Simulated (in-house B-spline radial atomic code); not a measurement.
# Th²⁰⁺: binding energies from hole states

Aim: binding energies of the shells of Th²⁰⁺, from runs with electrons taken out, set against the orbital energies of the parent.

The numbers are computed with in-house B-spline radial atomic code version 1 (Dirac-Hartree-Fock, average of configuration, Fermi nucleus, basis-set limit), except any that are marked as measured or tabulated.

## (1) What is computed

| Item | Value |
| --- | --- |
| element | thorium (Z = 90) |
| charge | +20 |
| electrons | 70 |
| configuration | [Xe] 4f14 5d2 |
| Hamiltonian | Dirac-Coulomb |
| nucleus | Fermi, rms radius 5.785 fm |

Outer shells as boxes (Hund's rule):

[Xe] 4f14 5d2
```
[Xe] core
4f [↑↓][↑↓][↑↓][↑↓][↑↓][↑↓][↑↓]
5d [↑ ][↑ ][  ][  ][  ]
```

The boxes draw the filling by Hund's rule, which heavy ions in jj coupling don't follow; these runs average over all states of the configuration.

Settings of the run:

```ini
Z = 90
electrons = 70.0
configuration = [Xe] 4f14 5d2
hamiltonian = dirac
method = hf
spin_polarised = False
nucleus = fermi
rms_radius = 5.7848
mass_number = 232
atomic_mass = 232.038053606
speed_of_light = 137.035999084
```

The reference is known from an earlier run: -26371.060566 hartree in all. Up to eight levels, counted from the top:

```
orbital  occupation  energy (eV)  <r> (bohr)
  4d5/2           6     -1118.90      0.3716
  4f5/2           6      -783.64      0.3608
  4f7/2           8      -773.68      0.3659
  5s1/2           2      -700.00      0.6737
  5p1/2           2      -631.46      0.6943
  5p3/2           4      -576.45      0.7530
  5d3/2         0.8      -480.19      0.8061
  5d5/2         1.2      -471.02      0.8237
```

## (2) The 3d3/2 hole

In configurations, a minus sign after the shell means j = l − 1/2 and a plus sign j = l + 1/2; the count of electrons follows.

The settings differ from step 1 so:

```diff
@@ -1,4 +1,4 @@
 Z = 90
-electrons = 70.0
-configuration = [Xe] 4f14 5d2
+electrons = 69.0
+configuration = 1s2 2s2 2p6 3s2 3p6 3d-3 3d+6 4s2 4p6 4d10 4f14 5s2 5p6 5d2
 hamiltonian = dirac
```

Main fields of the result record, rounded:

```text
{
  "status": "converged",
  "iterations": 9,
  "energy [hartree]": {"total": -26226.0146718, "kinetic": 31749.9030764, "nuclear": -66071.7219805, "coulomb": 8516.85111183, "exact_exchange": -421.046879551},
  "breit [hartree]": {"gaunt": 38.36871, "retardation": -4.047363, "frequency_dependence": -0.9041967},
  "qed [hartree]": {"self_energy": 30.85396, "uehling": -7.436929, "wichmann_kroll": 0.3860184},
  "recoil [hartree]": 0.03617263,
  "total_with_corrections [hartree]": -26168.7582998,
  "orbitals [hartree, bohr; first row names the columns]": [
    ["name", "occ", "eps", "<r>"],
    ["1s1/2", 2.0, -4080.2755, 0.014104],
    ["2s1/2", 2.0, -780.11617, 0.058411],
    ["2p1/2", 2.0, -751.42723, 0.047485],
    ["2p3/2", 4.0, -625.2217, 0.057395],
    ["3s1/2", 2.0, -212.79626, 0.15136],
    ["3p1/2", 2.0, -199.66792, 0.14248],
    ["3p3/2", 4.0, -170.50797, 0.16004],
    ["3d3/2", 3.0, -150.36056, 0.13898],
    ["3d5/2", 6.0, -144.39907, 0.14346],
    ["4s1/2", 2.0, -67.963301, 0.32798],
    ["4p1/2", 2.0, -62.113441, 0.32654],
    ["4p3/2", 4.0, -54.286979, 0.3597],
    ["4d3/2", 4.0, -44.850454, 0.35602],
    ["4d5/2", 6.0, -43.43241, 0.36643],
    ["4f5/2", 6.0, -31.053784, 0.3531],
    ["4f7/2", 8.0, -30.742982, 0.35713],
    ["5s1/2", 2.0, -27.237303, 0.6636],
    ["5p1/2", 2.0, -24.682843, 0.68244],
    ["5p3/2", 4.0, -22.577816, 0.73923],
    ["5d3/2", 0.8, -18.973421, 0.78692],
    ["5d5/2", 1.2, -18.629091, 0.80338]
  ],
  "sum_r [bohr^k]": {"-1": 734.2541, "1": 21.56393, "2": 10.98268},
  "energy_minus_base [hartree]": 145.045895,
  "energy_minus_base_with_corrections [hartree]": 144.773677
}
```

Run time: 0.69 s. Hardware: 1 thread, shared host.

energy_minus_base is the energy less that of the reference run.

## (3) The 3d5/2 hole

The settings differ from step 2 so:

```diff
@@ -2,3 +2,3 @@
 electrons = 69.0
-configuration = 1s2 2s2 2p6 3s2 3p6 3d-3 3d+6 4s2 4p6 4d10 4f14 5s2 5p6 5d2
+configuration = 1s2 2s2 2p6 3s2 3p6 3d-4 3d+5 4s2 4p6 4d10 4f14 5s2 5p6 5d2
 hamiltonian = dirac
```

Result record:

```text
{
  "status": "converged",
  "iterations": 9,
  "energy [hartree]": {"total": -26231.9429525, "kinetic": 31767.9840382, "nuclear": -66099.6913497, "coulomb": 8521.0534913, "exact_exchange": -421.289132305},
  "breit [hartree]": {"gaunt": 38.46599, "retardation": -4.048623, "frequency_dependence": -0.9000456},
  "qed [hartree]": {"self_energy": 30.83861, "uehling": -7.436616, "wichmann_kroll": 0.3860031},
  "recoil [hartree]": 0.03615333,
  "total_with_corrections [hartree]": -26174.6014826,
  "orbitals [hartree, bohr; first row names the columns]": [
    ["name", "occ", "eps", "<r>"],
    ["1s1/2", 2.0, -4079.9593, 0.014104],
    ["2s1/2", 2.0, -779.87747, 0.058416],
    ["2p1/2", 2.0, -751.39226, 0.047507],
    ["2p3/2", 4.0, -624.83038, 0.057389],
    ["3s1/2", 2.0, -212.72641, 0.15139],
    ["3p1/2", 2.0, -200.01898, 0.14246],
    ["3p3/2", 4.0, -170.26408, 0.16013],
    ["3d3/2", 4.0, -150.36241, 0.13827],
    ["3d5/2", 5.0, -144.26254, 0.14428],
    ["4s1/2", 2.0, -67.953245, 0.32803],
    ["4p1/2", 2.0, -62.133591, 0.32649],
    ["4p3/2", 4.0, -54.2652, 0.35981],
    ["4d3/2", 4.0, -44.9079, 0.35636],
    ["4d5/2", 6.0, -43.382115, 0.36609],
    ["4f5/2", 6.0, -31.132525, 0.35225],
    ["4f7/2", 8.0, -30.684141, 0.35788],
    ["5s1/2", 2.0, -27.234967, 0.66366],
    ["5p1/2", 2.0, -24.68627, 0.68238],
    ["5p3/2", 4.0, -22.572736, 0.73938],
    ["5d3/2", 0.8, -18.985227, 0.78649],
    ["5d5/2", 1.2, -18.61749, 0.80386]
  ],
  "sum_r [bohr^k]": {"-1": 734.5649, "1": 21.56259, "2": 10.98465},
  "energy_minus_base [hartree]": 139.117614,
  "energy_minus_base_with_corrections [hartree]": 138.930494
}
```

It took 0.67 s on 1 thread, shared host.

## (4) The 4s hole

The settings differ from step 3 so:

```diff
@@ -2,3 +2,3 @@
 electrons = 69.0
-configuration = 1s2 2s2 2p6 3s2 3p6 3d-4 3d+5 4s2 4p6 4d10 4f14 5s2 5p6 5d2
+configuration = 1s2 2s2 2p6 3s2 3p6 3d10 4s1 4p6 4d10 4f14 5s2 5p6 5d2
 hamiltonian = dirac
```

Result record:

```text
{
  "status": "converged",
  "iterations": 9,
  "energy [hartree]": {"total": -26305.8229587, "kinetic": 31808.3099144, "nuclear": -66279.6304384, "coulomb": 8589.93431531, "exact_exchange": -424.436749966},
  "breit [hartree]": {"gaunt": 38.59463, "retardation": -4.071876, "frequency_dependence": -0.9036872},
  "qed [hartree]": {"self_energy": 30.7109, "uehling": -7.404162, "wichmann_kroll": 0.3843985},
  "recoil [hartree]": 0.03583031,
  "total_with_corrections [hartree]": -26248.4769258,
  "orbitals [hartree, bohr; first row names the columns]": [
    ["name", "occ", "eps", "<r>"],
    ["1s1/2", 2.0, -4077.3937, 0.014104],
    ["2s1/2", 2.0, -777.12957, 0.058439],
    ["2p1/2", 2.0, -748.60011, 0.047514],
    ["2p3/2", 4.0, -622.21866, 0.057423],
    ["3s1/2", 2.0, -211.12142, 0.15192],
    ["3p1/2", 2.0, -198.26872, 0.14291],
    ["3p3/2", 4.0, -168.95419, 0.16063],
    ["3d3/2", 4.0, -148.47419, 0.13894],
    ["3d5/2", 6.0, -142.49954, 0.14422],
    ["4s1/2", 1.0, -67.678474, 0.33056],
    ["4p1/2", 2.0, -61.530883, 0.32823],
    ["4p3/2", 4.0, -53.778435, 0.36184],
    ["4d3/2", 4.0, -44.520838, 0.35891],
    ["4d5/2", 6.0, -43.059164, 0.36912],
    ["4f5/2", 6.0, -30.824375, 0.35628],
    ["4f7/2", 8.0, -30.448692, 0.36119],
    ["5s1/2", 2.0, -27.127902, 0.66494],
    ["5p1/2", 2.0, -24.607893, 0.68445],
    ["5p3/2", 4.0, -22.5017, 0.7415],
    ["5d3/2", 0.8, -18.917393, 0.78938],
    ["5d5/2", 1.2, -18.560456, 0.80643]
  ],
  "sum_r [bohr^k]": {"-1": 736.5636, "1": 21.49894, "2": 10.99998},
  "energy_minus_base [hartree]": 65.2376077,
  "energy_minus_base_with_corrections [hartree]": 65.0550506
}
```

It took 0.66 s on 1 thread, shared host.

## (5) The 4p1/2 hole

The settings differ from step 4 so:

```diff
@@ -2,3 +2,3 @@
 electrons = 69.0
-configuration = 1s2 2s2 2p6 3s2 3p6 3d10 4s1 4p6 4d10 4f14 5s2 5p6 5d2
+configuration = 1s2 2s2 2p6 3s2 3p6 3d10 4s2 4p-1 4p+4 4d10 4f14 5s2 5p6 5d2
 hamiltonian = dirac
```

Result record:

```text
{
  "status": "converged",
  "iterations": 9,
  "energy [hartree]": {"total": -26311.6754489, "kinetic": 31816.6707356, "nuclear": -66292.3600842, "coulomb": 8588.83890713, "exact_exchange": -424.825007399},
  "breit [hartree]": {"gaunt": 38.5236, "retardation": -4.064442, "frequency_dependence": -0.9053715},
  "qed [hartree]": {"self_energy": 30.8163, "uehling": -7.429064, "wichmann_kroll": 0.3855625},
  "recoil [hartree]": 0.0360278,
  "total_with_corrections [hartree]": -26254.3128416,
  "orbitals [hartree, bohr; first row names the columns]": [
    ["name", "occ", "eps", "<r>"],
    ["1s1/2", 2.0, -4077.5688, 0.014104],
    ["2s1/2", 2.0, -777.24174, 0.05843],
    ["2p1/2", 2.0, -748.60124, 0.047518],
    ["2p3/2", 4.0, -622.29339, 0.05742],
    ["3s1/2", 2.0, -211.22242, 0.15177],
    ["3p1/2", 2.0, -198.19712, 0.14305],
    ["3p3/2", 4.0, -168.9925, 0.16063],
    ["3d3/2", 4.0, -148.47081, 0.13892],
    ["3d5/2", 6.0, -142.52579, 0.14421],
    ["4s1/2", 2.0, -67.378182, 0.3295],
    ["4p1/2", 1.0, -61.83299, 0.32947],
    ["4p3/2", 4.0, -53.9351, 0.36152],
    ["4d3/2", 4.0, -44.368744, 0.35922],
    ["4d5/2", 6.0, -43.112972, 0.36895],
    ["4f5/2", 6.0, -30.775483, 0.35637],
    ["4f7/2", 8.0, -30.470392, 0.3611],
    ["5s1/2", 2.0, -27.157436, 0.66543],
    ["5p1/2", 2.0, -24.574855, 0.684],
    ["5p3/2", 4.0, -22.512632, 0.74131],
    ["5d3/2", 0.8, -18.907868, 0.7896],
    ["5d5/2", 1.2, -18.564482, 0.80632]
  ],
  "sum_r [bohr^k]": {"-1": 736.7055, "1": 21.49846, "2": 10.99806},
  "energy_minus_base [hartree]": 59.3851174,
  "energy_minus_base_with_corrections [hartree]": 59.2191348
}
```

Run time: 0.71 s. Hardware: 1 thread, shared host.

## (6) The 4p3/2 hole

The settings differ from step 5 so:

```diff
@@ -2,3 +2,3 @@
 electrons = 69.0
-configuration = 1s2 2s2 2p6 3s2 3p6 3d10 4s2 4p-1 4p+4 4d10 4f14 5s2 5p6 5d2
+configuration = 1s2 2s2 2p6 3s2 3p6 3d10 4s2 4p-2 4p+3 4d10 4f14 5s2 5p6 5d2
 hamiltonian = dirac
```

Result record:

```text
{
  "status": "converged",
  "iterations": 9,
  "energy [hartree]": {"total": -26319.3123238, "kinetic": 31845.6672564, "nuclear": -66336.5347422, "coulomb": 8596.87117842, "exact_exchange": -425.31601641},
  "breit [hartree]": {"gaunt": 38.59764, "retardation": -4.065192, "frequency_dependence": -0.8912792},
  "qed [hartree]": {"self_energy": 30.81619, "uehling": -7.433574, "wichmann_kroll": 0.3858337},
  "recoil [hartree]": 0.03592577,
  "total_with_corrections [hartree]": -26261.8667826,
  "orbitals [hartree, bohr; first row names the columns]": [
    ["name", "occ", "eps", "<r>"],
    ["1s1/2", 2.0, -4077.1916, 0.014104],
    ["2s1/2", 2.0, -777.02167, 0.058433],
    ["2p1/2", 2.0, -748.45552, 0.047514],
    ["2p3/2", 4.0, -622.04168, 0.057427],
    ["3s1/2", 2.0, -211.05141, 0.1518],
    ["3p1/2", 2.0, -198.14128, 0.14291],
    ["3p3/2", 4.0, -168.78281, 0.16082],
    ["3d3/2", 4.0, -148.33096, 0.13895],
    ["3d5/2", 6.0, -142.34476, 0.14424],
    ["4s1/2", 2.0, -67.313224, 0.3295],
    ["4p1/2", 2.0, -61.62133, 0.32826],
    ["4p3/2", 3.0, -53.905823, 0.36332],
    ["4d3/2", 4.0, -44.487057, 0.35911],
    ["4d5/2", 6.0, -42.931773, 0.36944],
    ["4f5/2", 6.0, -30.76096, 0.35685],
    ["4f7/2", 8.0, -30.355925, 0.36179],
    ["5s1/2", 2.0, -27.141023, 0.66588],
    ["5p1/2", 2.0, -24.601102, 0.68475],
    ["5p3/2", 4.0, -22.483958, 0.7406],
    ["5d3/2", 0.8, -18.909216, 0.7898],
    ["5d5/2", 1.2, -18.548122, 0.80696]
  ],
  "sum_r [bohr^k]": {"-1": 737.1964, "1": 21.48155, "2": 10.9895},
  "energy_minus_base [hartree]": 51.7482426,
  "energy_minus_base_with_corrections [hartree]": 51.6651938
}
```

Wall time 0.66 s (1 thread, shared host).

## (7) The 4d3/2 hole

The settings differ from step 6 so:

```diff
@@ -2,3 +2,3 @@
 electrons = 69.0
-configuration = 1s2 2s2 2p6 3s2 3p6 3d10 4s2 4p-2 4p+3 4d10 4f14 5s2 5p6 5d2
+configuration = 1s2 2s2 2p6 3s2 3p6 3d10 4s2 4p6 4d-3 4d+6 4f14 5s2 5p6 5d2
 hamiltonian = dirac
```

Result record:

```text
{
  "status": "converged",
  "iterations": 9,
  "energy [hartree]": {"total": -26328.7403511, "kinetic": 31856.082635, "nuclear": -66355.2215537, "coulomb": 8596.40335771, "exact_exchange": -426.004790151},
  "breit [hartree]": {"gaunt": 38.63894, "retardation": -4.076359, "frequency_dependence": -0.9022604},
  "qed [hartree]": {"self_energy": 30.83404, "uehling": -7.433629, "wichmann_kroll": 0.3858478},
  "recoil [hartree]": 0.03598066,
  "total_with_corrections [hartree]": -26271.2577963,
  "orbitals [hartree, bohr; first row names the columns]": [
    ["name", "occ", "eps", "<r>"],
    ["1s1/2", 2.0, -4077.048, 0.014104],
    ["2s1/2", 2.0, -777.04844, 0.058435],
    ["2p1/2", 2.0, -748.40674, 0.047515],
    ["2p3/2", 4.0, -622.10224, 0.057425],
    ["3s1/2", 2.0, -211.0983, 0.15178],
    ["3p1/2", 2.0, -198.15476, 0.1429],
    ["3p3/2", 4.0, -168.85851, 0.16065],
    ["3d3/2", 4.0, -148.30231, 0.13911],
    ["3d5/2", 6.0, -142.39935, 0.14422],
    ["4s1/2", 2.0, -67.47019, 0.32951],
    ["4p1/2", 2.0, -61.471636, 0.32827],
    ["4p3/2", 4.0, -53.903017, 0.36165],
    ["4d3/2", 3.0, -44.497762, 0.35875],
    ["4d5/2", 6.0, -43.064237, 0.36921],
    ["4f5/2", 6.0, -30.651549, 0.35682],
    ["4f7/2", 8.0, -30.404648, 0.36166],
    ["5s1/2", 2.0, -27.148894, 0.66569],
    ["5p1/2", 2.0, -24.588161, 0.68502],
    ["5p3/2", 4.0, -22.502915, 0.74166],
    ["5d3/2", 0.8, -18.885663, 0.79107],
    ["5d5/2", 1.2, -18.554787, 0.80677]
  ],
  "sum_r [bohr^k]": {"-1": 737.404, "1": 21.48044, "2": 10.98522},
  "energy_minus_base [hartree]": 42.3202152,
  "energy_minus_base_with_corrections [hartree]": 42.2741801
}
```

It took 0.69 s on 1 thread, shared host.

## (8) The 4d5/2 hole

The settings differ from step 7 so:

```diff
@@ -2,3 +2,3 @@
 electrons = 69.0
-configuration = 1s2 2s2 2p6 3s2 3p6 3d10 4s2 4p6 4d-3 4d+6 4f14 5s2 5p6 5d2
+configuration = 1s2 2s2 2p6 3s2 3p6 3d10 4s2 4p6 4d-4 4d+5 4f14 5s2 5p6 5d2
 hamiltonian = dirac
```

Result record:

```text
{
  "status": "converged",
  "iterations": 9,
  "energy [hartree]": {"total": -26330.1653463, "kinetic": 31860.4468334, "nuclear": -66363.1833102, "coulomb": 8598.69772396, "exact_exchange": -426.1265934},
  "breit [hartree]": {"gaunt": 38.66196, "retardation": -4.076578, "frequency_dependence": -0.9011577},
  "qed [hartree]": {"self_energy": 30.83035, "uehling": -7.433544, "wichmann_kroll": 0.3858437},
  "recoil [hartree]": 0.03597612,
  "total_with_corrections [hartree]": -26272.6624959,
  "orbitals [hartree, bohr; first row names the columns]": [
    ["name", "occ", "eps", "<r>"],
    ["1s1/2", 2.0, -4076.9581, 0.014104],
    ["2s1/2", 2.0, -776.97782, 0.058436],
    ["2p1/2", 2.0, -748.3819, 0.047518],
    ["2p3/2", 4.0, -621.99906, 0.057425],
    ["3s1/2", 2.0, -211.05385, 0.15179],
    ["3p1/2", 2.0, -198.12677, 0.14291],
    ["3p3/2", 4.0, -168.80576, 0.16064],
    ["3d3/2", 4.0, -148.3284, 0.13894],
    ["3d5/2", 6.0, -142.30856, 0.14439],
    ["4s1/2", 2.0, -67.448143, 0.32954],
    ["4p1/2", 2.0, -61.653913, 0.32831],
    ["4p3/2", 4.0, -53.787312, 0.36179],
    ["4d3/2", 4.0, -44.503583, 0.35912],
    ["4d5/2", 5.0, -43.029372, 0.36909],
    ["4f5/2", 6.0, -30.751508, 0.35692],
    ["4f7/2", 8.0, -30.295614, 0.36187],
    ["5s1/2", 2.0, -27.143634, 0.66581],
    ["5p1/2", 2.0, -24.599208, 0.68478],
    ["5p3/2", 4.0, -22.492726, 0.74194],
    ["5d3/2", 0.8, -18.907376, 0.7899],
    ["5d5/2", 1.2, -18.535089, 0.80781]
  ],
  "sum_r [bohr^k]": {"-1": 737.4925, "1": 21.47541, "2": 10.9824},
  "energy_minus_base [hartree]": 40.89522,
  "energy_minus_base_with_corrections [hartree]": 40.8694805
}
```

It took 0.69 s on 1 thread, shared host.

## (9) Results

| hole | ΔSCF (eV) | with Breit, QED, recoil (eV) | −ε of the parent (eV) | −ε less ΔSCF (eV) |
| --- | --- | --- | --- | --- |
| 3d3/2 | 3946.90 | 3939.49 | 3973.84 | 26.95 |
| 3d5/2 | 3785.58 | 3780.49 | 3811.53 | 25.95 |
| 4s | 1775.21 | 1770.24 | 1782.67 | 7.46 |
| 4p1/2 | 1615.95 | 1611.43 | 1623.54 | 7.59 |
| 4p3/2 | 1408.14 | 1405.88 | 1414.34 | 6.20 |
| 4d3/2 | 1151.59 | 1150.34 | 1158.09 | 6.50 |
| 4d5/2 | 1112.82 | 1112.12 | 1118.90 | 6.09 |

**Reading.** Relaxation of the remaining electrons brings each binding energy under −ε, by 26.9 eV for 3d3/2 and 6.09 eV for 4d5/2. The spin-orbit splitting of the 3d hole is 159.00 eV with those corrections. Two partly filled shells share a symmetry and can mix in the average, which may lower the energy, in these hole states: 3d3/2; 3d5/2; 4d3/2; 4d5/2. Values are for the free ion, measured from the vacuum level.
